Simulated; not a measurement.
**CHGa+ (quartet): wave-function methods side by side, cc-pVDZ**

How much of the correlation energy of CHGa+ (quartet) does each wave-function method recover here?

Method: cc-pVDZ, core rule «outside noble gas», up to 15 orbitals frozen; program: unnamed code, Gaussian basis.

To be run: UHF; CCSD(T) on ROHF; CCSD(T) on UHF; BCCD(T) on ROHF; CISD as a restricted active space (open shells left free, so some higher excitations enter); CCSDT(Q) on ROHF; CCSDT(Q) on UHF; CISDTQ; CCSDTQ on ROHF; CCSDTQ on UHF; CASSCF and MRCISD+Q, 7 electrons in 9 orbitals; CASSCF and MRCISD+Q(relaxed), 7 electrons in 9 orbitals; CASSCF and NEVPT2, 7 electrons in 9 orbitals; Full CI.

11 further runs of the same task are left out: 4 for a known fault of the program, 1 that didn't finish, 6 set aside as unsound or not needed. Runs told in other sessions of the task aren't counted.

**1. The system**

The geometry is a PBE0/def2-TZVP stationary point (not a proven minimum) of the parent state, kept for this charge and spin. No spin-orbit coupling is included. The filled d shell of Ga may be among the frozen orbitals whatever the setting's name suggests.

3 atoms, charge 1, spin multiplicity 4.

Atoms are counted from 1 here; the program's logs count them from 0.

Bond lengths: C1–Ga2 1.902 Å, Ga2–H3 1.572 Å. Angles: C1–Ga2–H3 180.0°.

Coordinates:

```
C     0.0000    0.0000    1.7918
Ga    0.0000    0.0000   -0.1098
H     0.0000    0.0000   -1.6820
```

In the tables R marks a restricted open-shell determinant and U an unrestricted one; 'valence' is the active space of 7 electrons in 9 orbitals; energies count from the table's Hartree-Fock row.

**2. UHF**

The input, in.yaml:

```yaml
crystal:
  periodic: [false, false, false]
  atoms:
    - {symbol: C, position_ang: [0.000000, 0.000000, 1.791800]}
    - {symbol: Ga, position_ang: [0.000000, 0.000000, -0.109800]}
    - {symbol: H, position_ang: [0.000000, 0.000000, -1.682000]}
basis:
  gaussian: {orbitals: cc-pVDZ}
total_charge: 1
magnetization: {spin_polarized: true, initial_magnetization: 3}
hamiltonian: {xc: hf}
output: {orbitals: {seedname: orbitals}}
```

On the command line:

```console
$ dft run in.yaml --threads 1 --pin off --events-out ev --progress --plain --max-ram 3328MiB --backend cpu
```

The log of the run:

```text
Functional definition: HF
  name "HF"
  cite "Fock, Z. Phys. 61, 126 (1930) doi:10.1007/BF01340294"
  parent pbe
  exchange = exact_x
  correlation = 0
499 factors; integrals over basis functions are off by at most 9.9e-4 eV
mean field evaluation 1: about -53365.6883 eV, gradient 1.4e1 eV
mean field evaluation 2: about -53365.6926 eV, gradient 1.4e1 eV
mean field evaluation 4: about -53368.0369 eV, gradient 2.5e0 eV
mean field evaluation 8: about -53368.2448 eV, gradient 2.6e-1 eV
mean field evaluation 16: about -53368.1555 eV, gradient 2.3e0 eV
mean field -53368.24763062 eV, -1961.2469261279 hartree, gradient 1.3e-5 eV, S^2 3.753639; 1 other end points of the search recorded, 0 dependent functions left out
reference -53368.24763062 eV, -1961.2469261279 hartree; 20, 17 occupied and 26, 29 virtual orbitals, 499 factors
Total energy: -53368.24763062 eV, -1961.2469261279 hartree
```

Wall time 0.58 s (1 thread of AMD EPYC 7R13, shared host).

From the report: ⟨S²⟩ of the determinant 3.754 (pure quartet: 3.75).

**3. CCSD(T) on ROHF**

Edit in.yaml of step 2 so:

```diff
@@ -9,4 +9,4 @@
 total_charge: 1
-magnetization: {spin_polarized: true, initial_magnetization: 3}
-hamiltonian: {xc: hf}
-output: {orbitals: {seedname: orbitals}}
+magnetization: {spin_polarized: false, initial_magnetization: 3}
+correlation: {method: ccsd_t, electrons: outside_noble_gas}
+output: {forces: true}
```

The command is unchanged.

The log of the run, cut to the lines that bear on the results:

```text
Functional definition: HF
  name "HF"
  cite "Fock, Z. Phys. 61, 126 (1930) doi:10.1007/BF01340294"
  parent pbe
[...]
499 factors; integrals over basis functions are off by at most 9.9e-4 eV
[...]
mean field -53368.20492009 eV, -1961.2453565446 hartree, gradient 1.3e-6 eV, S^2 3.750000; 0 other end points of the search recorded, 0 dependent functions left out
[...]
15 core orbitals not correlated: weight in the atoms' cores, before any rotation towards them, 0.992 or more for the frozen orbitals, at most 0.006 for the correlated occupied ones
reference -53368.20492009 eV, -1961.2453565446 hartree; 5, 2 occupied and 26, 29 virtual orbitals, 499 factors
second order -2.58000645 eV of doubles, -0.02880451 eV of singles
cycle   1  -3.08794799 eV  change   -4.8e-1 eV  update   6.0e-2
[...]
cycle  13  -3.32560477 eV  change    2.6e-6 eV  update   1.3e-6
perturbative correction -0.08694128 eV, -0.0031950329 hartree
[...]
Total energy: -53371.61746613 eV, -1961.3707652985 hartree
Atom 0 at     0.000000     0.000000     1.791800 Å, force    -0.000000    -0.000000    -0.079507 eV/Å
Atom 1 at     0.000000     0.000000    -0.109800 Å, force    -0.000000     0.000000    -0.378138 eV/Å
Atom 2 at     0.000000     0.000000    -1.682000 Å, force     0.000000     0.000000     0.457645 eV/Å
Dipole moment:     0.000000     0.000000    -0.229011 e Å
```

Run time: 2.1 s. Hardware: 1 thread of AMD EPYC 7R13, shared host.

From the report: correlation -3.4125 eV; T1 0.030; largest double amplitude 0.07.

**4. CCSD(T) on UHF**

Edit in.yaml of step 3 so:

```diff
@@ -9,3 +9,3 @@
 total_charge: 1
-magnetization: {spin_polarized: false, initial_magnetization: 3}
+magnetization: {spin_polarized: true, initial_magnetization: 3}
 correlation: {method: ccsd_t, electrons: outside_noble_gas}
```

The command is unchanged.

The log of the run, cut to the lines that bear on the results:

```text
Functional definition: HF
  name "HF"
  cite "Fock, Z. Phys. 61, 126 (1930) doi:10.1007/BF01340294"
  parent pbe
[...]
499 factors; integrals over basis functions are off by at most 9.9e-4 eV
[...]
mean field -53368.24763062 eV, -1961.2469261279 hartree, gradient 2.8e-6 eV, S^2 3.753639; 0 other end points of the search recorded, 0 dependent functions left out
15 core orbitals not correlated: weight in the atoms' cores, before any rotation towards them, 0.992 or more for the frozen orbitals, at most 0.006 for the correlated occupied ones
reference -53368.24763062 eV, -1961.2469261279 hartree; 5, 2 occupied and 26, 29 virtual orbitals, 499 factors
second order -2.56414062 eV of doubles, -0.00000000 eV of singles
cycle   1  -3.04075190 eV  change   -4.8e-1 eV  update   6.1e-2
[...]
cycle  13  -3.28601451 eV  change    2.5e-6 eV  update   1.3e-6
perturbative correction -0.08624581 eV, -0.0031694751 hartree
[...]
Total energy: -53371.61989095 eV, -1961.3708544090 hartree
Atom 0 at     0.000000     0.000000     1.791800 Å, force    -0.000000     0.000000    -0.082595 eV/Å
Atom 1 at     0.000000     0.000000    -0.109800 Å, force     0.000000     0.000000    -0.374402 eV/Å
Atom 2 at     0.000000     0.000000    -1.682000 Å, force     0.000000    -0.000000     0.456998 eV/Å
Dipole moment:     0.000000     0.000000    -0.229195 e Å
```

It took 1.9 s on 1 thread of AMD EPYC 7R13, shared host.

From the report: ⟨S²⟩ of the determinant 3.754 (pure quartet: 3.75); correlation -3.3723 eV; T1 0.030; largest double amplitude 0.07.

**5. BCCD(T) on ROHF**

Edit in.yaml of step 4 so:

```diff
@@ -9,4 +9,3 @@
 total_charge: 1
-magnetization: {spin_polarized: true, initial_magnetization: 3}
-correlation: {method: ccsd_t, electrons: outside_noble_gas}
-output: {forces: true}
+magnetization: {spin_polarized: false, initial_magnetization: 3}
+correlation: {method: bccd_t, electrons: outside_noble_gas}
```

Launched as before.

The log of the run, cut to the lines that bear on the results:

```text
Functional definition: HF
  name "HF"
  cite "Fock, Z. Phys. 61, 126 (1930) doi:10.1007/BF01340294"
  parent pbe
[...]
499 factors; integrals over basis functions are off by at most 9.9e-4 eV
[...]
mean field -53368.20492009 eV, -1961.2453565446 hartree, gradient 1.3e-6 eV, S^2 3.750000; 0 other end points of the search recorded, 0 dependent functions left out
[...]
15 core orbitals not correlated: weight in the atoms' cores, before any rotation towards them, 0.992 or more for the frozen orbitals, at most 0.006 for the correlated occupied ones
reference -53368.20492009 eV, -1961.2453565446 hartree; 5, 2 occupied and 26, 29 virtual orbitals, 499 factors
second order -2.58000645 eV of doubles, -0.02880451 eV of singles
cycle   1  -3.10405567 eV  change   -5.0e-1 eV  update   6.0e-2
[...]
cycle  12  -3.32121546 eV  change   -6.1e-7 eV  update   4.3e-6
perturbative correction -0.09298276 eV, -0.0034170535 hartree
Total energy: -53371.61911831 eV, -1961.3708260150 hartree
```

Wall time 1.4 s (1 thread of AMD EPYC 7R13, shared host).

From the report: correlation -3.4142 eV; largest double amplitude 0.07.

**6. CISD as a restricted active space (open shells left free, so some higher excitations enter)**

Edit in.yaml of step 5 so:

```diff
@@ -10,2 +10,2 @@
 magnetization: {spin_polarized: false, initial_magnetization: 3}
-correlation: {method: bccd_t, electrons: outside_noble_gas}
+correlation: {active_space: {ras: {orbitals: [2, 3, 26], electrons: 7, max_holes: 2, max_particles: 2}, fixed_orbitals: true}}
```

The command is unchanged.

The log of the run:

```text
Functional definition: HF
  name "HF"
  cite "Fock, Z. Phys. 61, 126 (1930) doi:10.1007/BF01340294"
  parent pbe
  exchange = exact_x
  correlation = 0
499 factors; integrals over basis functions are off by at most 9.9e-4 eV
mean field evaluation 1: about -53365.6332 eV, gradient 1.5e1 eV
mean field evaluation 2: about -53365.6374 eV, gradient 1.5e1 eV
mean field evaluation 4: about -53367.8694 eV, gradient 4.2e0 eV
mean field evaluation 8: about -53368.2034 eV, gradient 2.9e-1 eV
mean field -53368.20492009 eV, -1961.2453565446 hartree, gradient 1.3e-6 eV, S^2 3.750000; 0 other end points of the search recorded, 0 dependent functions left out
reference -53368.20492009 eV, -1961.2453565446 hartree; 20, 17 occupied and 26, 29 virtual orbitals, 499 factors
state -53371.43248497 eV, -1961.3639673664 hartree
Total energy: -53371.43248497 eV, -1961.3639673664 hartree
```

It took 1.8 s on 1 thread of AMD EPYC 7R13, shared host.

From the report: 10,048 determinants.

**7. CCSDT(Q) on ROHF**

Edit in.yaml of step 6 so:

```diff
@@ -10,2 +10,2 @@
 magnetization: {spin_polarized: false, initial_magnetization: 3}
-correlation: {active_space: {ras: {orbitals: [2, 3, 26], electrons: 7, max_holes: 2, max_particles: 2}, fixed_orbitals: true}}
+correlation: {method: ccsdt_q, electrons: outside_noble_gas}
```

Same command.

The log of the run, cut to the lines that bear on the results:

```text
Functional definition: HF
  name "HF"
  cite "Fock, Z. Phys. 61, 126 (1930) doi:10.1007/BF01340294"
  parent pbe
[...]
873 factors; integrals over basis functions are off by at most 1.5e-7 eV
[...]
mean field -53368.20505730 eV, -1961.2453615872 hartree, gradient 1.5e-6 eV, S^2 3.750000; 0 other end points of the search recorded, 0 dependent functions left out
[...]
15 core orbitals not correlated: weight in the atoms' cores, before any rotation towards them, 0.992 or more for the frozen orbitals, at most 0.006 for the correlated occupied ones
reference -53368.20505730 eV, -1961.2453615872 hartree; 5, 2 occupied and 26, 29 virtual orbitals, 873 factors
second order -2.58002230 eV of doubles, -0.02880482 eV of singles
cycle   1  -3.08795899 eV  change   -4.8e-1 eV  update   6.5e-2
[...]
cycle  18  -3.44187561 eV  change    8.6e-8 eV  update   3.2e-7
perturbative correction -0.00502102 eV, -0.0001845192 hartree
Total energy: -53371.65195393 eV, -1961.3720327020 hartree
```

Run time: 4.9 s. Hardware: 1 thread of AMD EPYC 7R13, shared host.

From the report: correlation -3.4469 eV; T1 0.033; largest double amplitude 0.08.

**8. CCSDT(Q) on UHF**

Edit in.yaml of step 7 so:

```diff
@@ -9,3 +9,3 @@
 total_charge: 1
-magnetization: {spin_polarized: false, initial_magnetization: 3}
+magnetization: {spin_polarized: true, initial_magnetization: 3}
 correlation: {method: ccsdt_q, electrons: outside_noble_gas}
```

The command is unchanged.

The log of the run, cut to the lines that bear on the results:

```text
Functional definition: HF
  name "HF"
  cite "Fock, Z. Phys. 61, 126 (1930) doi:10.1007/BF01340294"
  parent pbe
[...]
873 factors; integrals over basis functions are off by at most 1.5e-7 eV
[...]
mean field -53368.24776843 eV, -1961.2469311924 hartree, gradient 3.3e-6 eV, S^2 3.753639; 0 other end points of the search recorded, 0 dependent functions left out
15 core orbitals not correlated: weight in the atoms' cores, before any rotation towards them, 0.992 or more for the frozen orbitals, at most 0.006 for the correlated occupied ones
reference -53368.24776843 eV, -1961.2469311924 hartree; 5, 2 occupied and 26, 29 virtual orbitals, 873 factors
second order -2.56415632 eV of doubles, -0.00000000 eV of singles
cycle   1  -3.04076226 eV  change   -4.8e-1 eV  update   6.6e-2
[...]
cycle  18  -3.40158948 eV  change    1.1e-7 eV  update   3.3e-7
perturbative correction -0.00537211 eV, -0.0001974214 hartree
Total energy: -53371.65473002 eV, -1961.3721347214 hartree
```

Run time: 4.7 s. Hardware: 1 thread of AMD EPYC 7R13, shared host.

From the report: ⟨S²⟩ of the determinant 3.754 (pure quartet: 3.75); correlation -3.4070 eV; T1 0.032; largest double amplitude 0.08.

**9. CISDTQ**

Edit in.yaml of step 8 so:

```diff
@@ -9,3 +9,3 @@
 total_charge: 1
-magnetization: {spin_polarized: true, initial_magnetization: 3}
-correlation: {method: ccsdt_q, electrons: outside_noble_gas}
+magnetization: {spin_polarized: false, initial_magnetization: 3}
+correlation: {active_space: {ras: {orbitals: [2, 3, 26], electrons: 7, max_holes: 4, max_particles: 4}, fixed_orbitals: true}}
```

On the command line:

```console
$ dft run in.yaml --threads 2 --pin off --events-out ev --progress --plain --max-ram 49920MiB --backend cuda --devices 0, --max-vram 37GiB
```

The log of the run:

```text
Functional definition: HF
  name "HF"
  cite "Fock, Z. Phys. 61, 126 (1930) doi:10.1007/BF01340294"
  parent pbe
  exchange = exact_x
  correlation = 0
499 factors; integrals over basis functions are off by at most 9.9e-4 eV
mean field evaluation 1: about -53365.6332 eV, gradient 1.5e1 eV
mean field evaluation 2: about -53365.6374 eV, gradient 1.5e1 eV
mean field evaluation 4: about -53367.8695 eV, gradient 4.2e0 eV
mean field evaluation 8: about -53368.2034 eV, gradient 2.9e-1 eV
mean field -53368.20492009 eV, -1961.2453565446 hartree, gradient 1.3e-6 eV, S^2 3.750000; 0 other end points of the search recorded, 0 dependent functions left out
reference -53368.20492009 eV, -1961.2453565446 hartree; 20, 17 occupied and 26, 29 virtual orbitals, 499 factors
state -53371.64242087 eV, -1961.3716823683 hartree
Total energy: -53371.64242087 eV, -1961.3716823683 hartree
```

Wall time 15 s (1 × H100 (card shared with other runs) with 2 threads of AMD EPYC 7R13, shared host); peak host memory 0.93 GiB.

From the report: 1,492,529 determinants.

**10. CCSDTQ on ROHF**

Edit in.yaml of step 9 so:

```diff
@@ -10,2 +10,2 @@
 magnetization: {spin_polarized: false, initial_magnetization: 3}
-correlation: {active_space: {ras: {orbitals: [2, 3, 26], electrons: 7, max_holes: 4, max_particles: 4}, fixed_orbitals: true}}
+correlation: {method: ccsdtq, electrons: outside_noble_gas}
```

The command is unchanged.

The log of the run, cut to the lines that bear on the results:

```text
Functional definition: HF
  name "HF"
  cite "Fock, Z. Phys. 61, 126 (1930) doi:10.1007/BF01340294"
  parent pbe
[...]
873 factors; integrals over basis functions are off by at most 1.5e-7 eV
[...]
mean field -53368.20505730 eV, -1961.2453615872 hartree, gradient 1.5e-6 eV, S^2 3.750000; 0 other end points of the search recorded, 0 dependent functions left out
[...]
15 core orbitals not correlated: weight in the atoms' cores, before any rotation towards them, 0.992 or more for the frozen orbitals, at most 0.006 for the correlated occupied ones
reference -53368.20505730 eV, -1961.2453615872 hartree; 5, 2 occupied and 26, 29 virtual orbitals, 873 factors
second order -2.58002230 eV of doubles, -0.02880482 eV of singles
cycle   1  -3.08796001 eV  change   -4.8e-1 eV  update   6.5e-2
[...]
cycle  18  -3.44800448 eV  change    6.5e-7 eV  update   8.5e-7
Total energy: -53371.65306178 eV, -1961.3720734146 hartree
```

It took 20 s on 1 × H100 (card shared with other runs) with 2 threads of AMD EPYC 7R13, shared host; peak host memory 0.82 GiB.

From the report: correlation -3.4480 eV; T1 0.033; largest double amplitude 0.08.

**11. CCSDTQ on UHF**

Edit in.yaml of step 10 so:

```diff
@@ -9,3 +9,3 @@
 total_charge: 1
-magnetization: {spin_polarized: false, initial_magnetization: 3}
+magnetization: {spin_polarized: true, initial_magnetization: 3}
 correlation: {method: ccsdtq, electrons: outside_noble_gas}
```

Launched as before.

The log of the run, cut to the lines that bear on the results:

```text
Functional definition: HF
  name "HF"
  cite "Fock, Z. Phys. 61, 126 (1930) doi:10.1007/BF01340294"
  parent pbe
[...]
873 factors; integrals over basis functions are off by at most 1.5e-7 eV
[...]
mean field -53368.24776843 eV, -1961.2469311924 hartree, gradient 3.3e-6 eV, S^2 3.753639; 0 other end points of the search recorded, 0 dependent functions left out
15 core orbitals not correlated: weight in the atoms' cores, before any rotation towards them, 0.992 or more for the frozen orbitals, at most 0.006 for the correlated occupied ones
reference -53368.24776843 eV, -1961.2469311924 hartree; 5, 2 occupied and 26, 29 virtual orbitals, 873 factors
second order -2.56415632 eV of doubles, -0.00000000 eV of singles
cycle   1  -3.04076328 eV  change   -4.8e-1 eV  update   6.6e-2
[...]
cycle  19  -3.40765345 eV  change    6.1e-8 eV  update   6.4e-7
Total energy: -53371.65542188 eV, -1961.3721601468 hartree
```

Run time: 12 s. Hardware: 1 × H100 (card shared with other runs) with 2 threads of AMD EPYC 7R13, shared host; peak host memory 0.82 GiB.

From the report: ⟨S²⟩ of the determinant 3.754 (pure quartet: 3.75); correlation -3.4077 eV; T1 0.032; largest double amplitude 0.08.

**12. CASSCF and MRCISD+Q, 7 electrons in 9 orbitals**

Edit in.yaml of step 11 so:

```diff
@@ -9,3 +9,3 @@
 total_charge: 1
-magnetization: {spin_polarized: true, initial_magnetization: 3}
-correlation: {method: ccsdtq, electrons: outside_noble_gas}
+magnetization: {spin_polarized: false, initial_magnetization: 3}
+correlation: {method: fic_mrcisd_q, electrons: outside_noble_gas, active_space: {window: {electrons: 7, orbitals: 9}, shells: [{species: C, l: s, shell: 2}, {species: C, l: p, shell: 2}, {species: Ga, l: s, shell: 4}, {species: Ga, l: p, shell: 4}, {species: H, l: s, shell: 1}]}}
```

On the command line:

```console
$ dft run in.yaml --threads 1 --pin off --events-out ev --progress --plain --max-ram 3328MiB --backend cpu
```

The log of the run, cut to the lines that bear on the results:

```text
Functional definition: HF
  name "HF"
  cite "Fock, Z. Phys. 61, 126 (1930) doi:10.1007/BF01340294"
  parent pbe
[...]
873 factors; integrals over basis functions are off by at most 1.5e-7 eV
[...]
mean field -53368.20505730 eV, -1961.2453615872 hartree, gradient 1.5e-6 eV, S^2 3.750000; 0 other end points of the search recorded, 0 dependent functions left out
reference -53368.20505730 eV, -1961.2453615872 hartree; 20, 17 occupied and 26, 29 virtual orbitals, 873 factors
state -53369.83426333 eV, -1961.3052338045 hartree
contracted CI cycle   1: correlation 0.00000000 eV, 0.0000000000 hartree, residual 1.02e1 eV
contracted CI cycle   2: correlation -1.68710677 eV, -0.0620000302 hartree, residual 1.93e0 eV
contracted CI cycle   3: correlation -1.74756212 eV, -0.0642217233 hartree, residual 4.51e-1 eV
contracted CI cycle   4: correlation -1.75099628 eV, -0.0643479265 hartree, residual 1.16e-1 eV
contracted CI cycle   5: correlation -1.75120604 eV, -0.0643556350 hartree, residual 2.74e-2 eV
contracted CI cycle   6: correlation -1.75121751 eV, -0.0643560566 hartree, residual 5.92e-3 eV
contracted CI cycle   7: correlation -1.75121804 eV, -0.0643560761 hartree, residual 1.39e-3 eV
contracted CI cycle   8: correlation -1.75121807 eV, -0.0643560772 hartree, residual 3.42e-4 eV
state -53369.83426333 eV, -1961.3052338045 hartree; corrected -53371.64627423 eV, -1961.3718239766 hartree
Total energy: -53371.64627423 eV, -1961.3718239766 hartree
Checks for a lower state left out: starts, orbital_swaps
```

Run time: 4.7 s. Hardware: 1 thread of AMD EPYC 7R13, shared host; peak memory 0.37 GiB.

From the report: 1,184 determinants; active occupations 1.97, 1.96, 1.00, 0.99, 0.99, 0.04, 0.02, 0.02, 0.01.

(Continued in part 2 of 2.)
